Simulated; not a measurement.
# BRu3: a trial structure relaxed, part 2 of 2

The task: take a trial cell of BRu3 to zero force and stress.

DFT PBE, scalar-relativistic, plane waves, PAW.

### Step 4. Spin check on a coarse mesh

Contents of input.yaml:

```yaml
crystal:
  lattice:
    - [2.7228506602, 0.0, 0.0]
    - [0.0, 2.7228506602, 0.0]
    - [0.0, 0.0, 6.3574739027]
  atoms:
    - { symbol: B, position: [0.5, 0.5, 0.5] }
    - { symbol: Ru, position: [0.0, 0.0, 0.7046447928], spin: 1.0 }
    - { symbol: Ru, position: [0.0, 0.0, 0.2953552072], spin: 1.0 }
    - { symbol: Ru, position: [0.5, 0.5, 0.0], spin: 1.0 }
basis:
  ecutwfc: 420
kpoints:
  mp_grid: { grid: [6, 6, 4] }
hamiltonian:
  xc: pbe
scf:
  occupations: { method: gaussian, width: 0.1 }
  lower_state_search: "off"
output:
  forces: true
  stress: true
  eigenvalues: true
  populations: true
magnetization:
  spin_polarized: true
```

Started as:

```bash
$ dft run input.yaml --threads 1 --pin off --max-ram 2560MiB --backend cpu --events-out ev --progress --plain --runs-dir out
```

The log of the run (excerpt; [...] marks lines left out):

```text
[...]
SCF converged after 17 iterations
Magnetization: 0.0000 μB (25.5000 up, 25.5000 down)
Absolute magnetization: 0.0000 μB (∫|ρ↑−ρ↓|, with the PAW one-centre terms)
Spin contamination: 0.0000 ħ² per cell (⟨S²⟩ above its minimum at these occupations)
Per-site moments (μB) at R_I (Å): [(3.8139650944370016e-7, 0.9585297501401715), (3.3961445358246984e-7, 0.9585297501401717), (3.3961445354676926e-7, 0.9585297501401715), (2.8590180028954233e-7, 1.1093691937639882)]
Free energy (F): -17791.916573 eV
[...]
E sigma→0 (E₀):  -17791.906927 eV
Entropy (-TS):   -0.019292 eV (-4.823 meV/atom)
Fermi energy:    21.861841 eV
[...]
--- Forces (eV/Å), atoms counted from 1 ---
  atom   1  B      0.00000000     0.00000000     0.00000000
  atom   2  Ru     0.00000000     0.00000000    -0.00178176
  atom   3  Ru     0.00000000     0.00000000     0.00178176
  atom   4  Ru     0.00000000     0.00000000     0.00000000
[...]
--- Stress (GPa, compression-positive) ---
       -0.014262       0.000000       0.000000
        0.000000      -0.014262       0.000000
        0.000000       0.000000      -0.012536
  P = ⅓ Tr σ = -0.0137 GPa (-0.137 kbar)
--- Band table (eV; the first three rows and the last of 60) ---
[...]
--- Löwdin populations: 4 sites ---
  site symbol       q [e]    m [muB]
     0      B      3.5537     0.0000
     1     Ru     15.6917     0.0000
     2     Ru     15.6917     0.0000
     3     Ru     15.8515     0.0000
  spilling = 0.004146 (of n_electrons = 51.000000)
```

It took 8.7 s on 1 thread of Intel Xeon Platinum 8259CL at 2.50GHz (Skylake/Cascade Lake), shared host; peak memory 0.39 GiB.

By site:

```csv
atom,Löwdin electrons
B1,3.55
Ru2,15.69
Ru3,15.69
Ru4,15.85
```

The Löwdin counts miss 0.21 of the 51 electrons, which the atomic orbitals do not span, so they are no charges.

The same cell is solved with trial moments on Ru. The largest site moment that stays is 0.00 μB and the cell's total 0.00 μB. The workflow keeps spin only above 0.25 μB on a site, so the next run goes without spin.

### Step 5. Final relaxation

The end of the coarse run is made exact in the group found at a tolerance of 0.06 Å and reduced to its primitive cell.

Contents of input.yaml:

```yaml
crystal:
  lattice:
    - [2.7228506602, 0.0, 0.0]
    - [0.0, 2.7228506602, 0.0]
    - [0.0, 0.0, 6.3574739027]
  atoms:
    - { symbol: B, position: [0.5, 0.5, 0.5] }
    - { symbol: Ru, position: [0.0, 0.0, 0.7046447928] }
    - { symbol: Ru, position: [0.0, 0.0, 0.2953552072] }
    - { symbol: Ru, position: [0.5, 0.5, 0.0] }
basis:
  ecutwfc: 420
kpoints:
  mp_grid: { grid: [16, 16, 8] }
hamiltonian:
  xc: pbe
scf:
  occupations: { method: gaussian, width: 0.1 }
output:
  forces: true
  stress: true
  eigenvalues: true
  write_density: true
  write_potential: true
  elf: true
  volumetric_format: npy
relax:
  adjacent_minimum: "off"
  f_tol: 0.01
  max_steps: 80
  cell: { stress_tol: 0.05 }
```

Started as:

```bash
$ dft run input.yaml --threads 1 --pin off --max-ram 2560MiB --backend cpu --events-out ev --progress --plain --runs-dir out
```

The log of the run (excerpt; [...] marks lines left out):

```text
Warning: RAYON_NUM_THREADS=1 ignored (pool sized by the plan → 1); use --threads N
[...]
[... 4 set-up lines as earlier in the session ...]
[...]
Crystal: 4 atoms, lattice volume = 47.134 Å³
Basis set: ecut = 420 eV, 937 PW (Γ), exchange–correlation on 40×40×90 points (8 copies of the dense FFT grid, shifted against one another)
Bands: 31, of which v1, the nominal top of the filled ones, is band 26 counted from 1 (25 counted from 0)
[... 2 set-up lines as earlier in the session ...]
k-points: 225 of 2048
[...]
SCF iter   1: F=—  HF=-17792.020221 eV  |F-HF|=—  |Δ(HF+E_count)|=         —  Δρ=1.01e-2  dr2=2.49e-2  ethr=1.77e-3  ⟨swp⟩=5.3  Hψ=25791  notcnv=0
[...]
  atom   4  Ru     0.00000000     0.00000000     0.00000000
[...]
--- Stress (GPa, compression-positive) ---
       -0.025103       0.000000       0.000000
        0.000000      -0.025103       0.000000
        0.000000       0.000000      -0.008241
  P = ⅓ Tr σ = -0.0195 GPa (-0.195 kbar)
--- Band table (eV; the first three rows and the last of 225) ---
[...]
--- Relaxed structure (4 steps of the walk, 4 accepted, 1 SCFs on fresh bases) ---
  F+E_penalty+E_count = -17792.02410155 eV   max|allowed force component| = 5.515e-4 eV/Å   (the final SCF, on the basis selected at the relaxed cell)
  cell:  # Å, volume = 47.0715 Å³
    - [2.71252926840244, -3.629333742028002e-35, 0.0]
    - [-3.629333742028002e-35, 2.71252926840244, 0.0]
    - [0.0, 0.0, 6.397476978882147]
  atoms:
    - { symbol: B, position: [0.5, 0.5, 0.5] }
    - { symbol: Ru, position: [-3.688569439459419e-35, -1.139726512192517e-36, 0.7029253711102552] }
    - { symbol: Ru, position: [-3.9096073084906953e-35, -1.139726512192517e-36, 0.29707462888974484] }
    - { symbol: Ru, position: [0.5, 0.5, 1.06587359724065e-21] }
```

It took 87 s on 1 thread of Intel Xeon Platinum 8259CL at 2.50GHz (Skylake/Cascade Lake), shared host; peak memory 0.56 GiB.

Relaxation path:

| step | energy from step 1 (eV/cell) | largest force component (eV/Å) | pressure (GPa) | volume (Å³) |
| --- | --- | --- | --- | --- |
| 1 | 0.0000 | 0.2309 | -0.54 | 47.13 |
| 2 | -0.0041 | 0.0562 | -0.37 | 47.13 |
| 3 | -0.0053 | 0.0000 | 0.06 | 47.06 |
| 4 | -0.0053 | 0.0005 | -0.02 | 47.07 |
| 5 | -0.0053 | 0.0006 | -0.02 | 47.07 |

Step 1 is the start. Step 5 repeats the geometry before it on a plane-wave basis chosen anew for that cell, so its energy need not be comparable with the rows above.

|  | before | after | change |
| --- | --- | --- | --- |
| a (Å) | 2.723 | 2.713 | -0.4 % |
| b (Å) | 2.723 | 2.713 | -0.4 % |
| c (Å) | 6.357 | 6.397 | +0.6 % |
| volume (Å³/atom) | 11.78 | 11.77 | -0.1 % |
| shortest distance (Å) | 2.324 | 2.316 | -0.3 % |
| space group (0.01 Å) | P4/mmm | P4/mmm | same |

Forces and stress were held to the start's 16 operations: a distortion of lower symmetry was not tested.

Density in a lattice plane of the grid's cell (edges 2.71 and 6.40 Å, at 0.500 of the third edge), which holds B and Ru.

Ten even steps from ' ' (0.21 e/Å³) to '@' (10.09 e/Å³):
```
    ..--##%%##--..  
      ..--==--..    
                    
                    
                    
                    
                    
                    
                    
                    
                    
                    
                    
                    
                    
                    
                    
      ..--==--..    
    ..--##%%##--..  
    ..++@@@@@@++..  
```
Columns run along the first of these edges and rows up along the second, over one cell in 10 and 20 even steps from the bottom left corner. Atoms in the plane (fractional): B at (0.50, 0.50), Ru at (0.50, 0.00).

ELF in the same plane.

Ten even steps from '0' (0.02) to '9' (0.66):
```
4359979953
4336898633
5433454334
4443323344
4433222334
4444444444
4456777654
4579989975
3588414885
3586000685
3588414885
4579989975
4456777654
4444444444
4433222334
4443323344
5433454334
4336898633
4359979953
4479616974
```
Columns run along the first of these edges and rows up along the second, over one cell in 10 and 20 even steps from the bottom left corner. Atoms in the plane (fractional): B at (0.50, 0.50), Ru at (0.50, 0.00).

Both are smooth fields of the valence electrons: close to the nuclei they are not physical.

The highest ELF values outside the cores: 0.66 in the shell around B, 0.7 Å from B.

### Step 6. Results

The summary covers parts 1 to 2.

| quantity | value |
| --- | --- |
| symmetry at the end (tolerance 0.05 Å) | space group P4/mmm (No. 123) |
| conventional cell | a = 2.713 Å, b = 2.713 Å, c = 6.397 Å, α = 90.00°, β = 90.00°, γ = 90.00° |
| volume | 11.77 Å³/atom |
| energy over the elements | -0.01 eV/atom |
| gap on the mesh | none (metal) |

**Reading.** The space group P4/mmm (No. 123) is kept, at nearly the size of the first guess. The formation energy of this structure is too near zero to say whether it is bound against the elements. No finished test with a distortion of lower symmetry is shown, so the end may be a saddle point. Other magnetic orders were not searched.
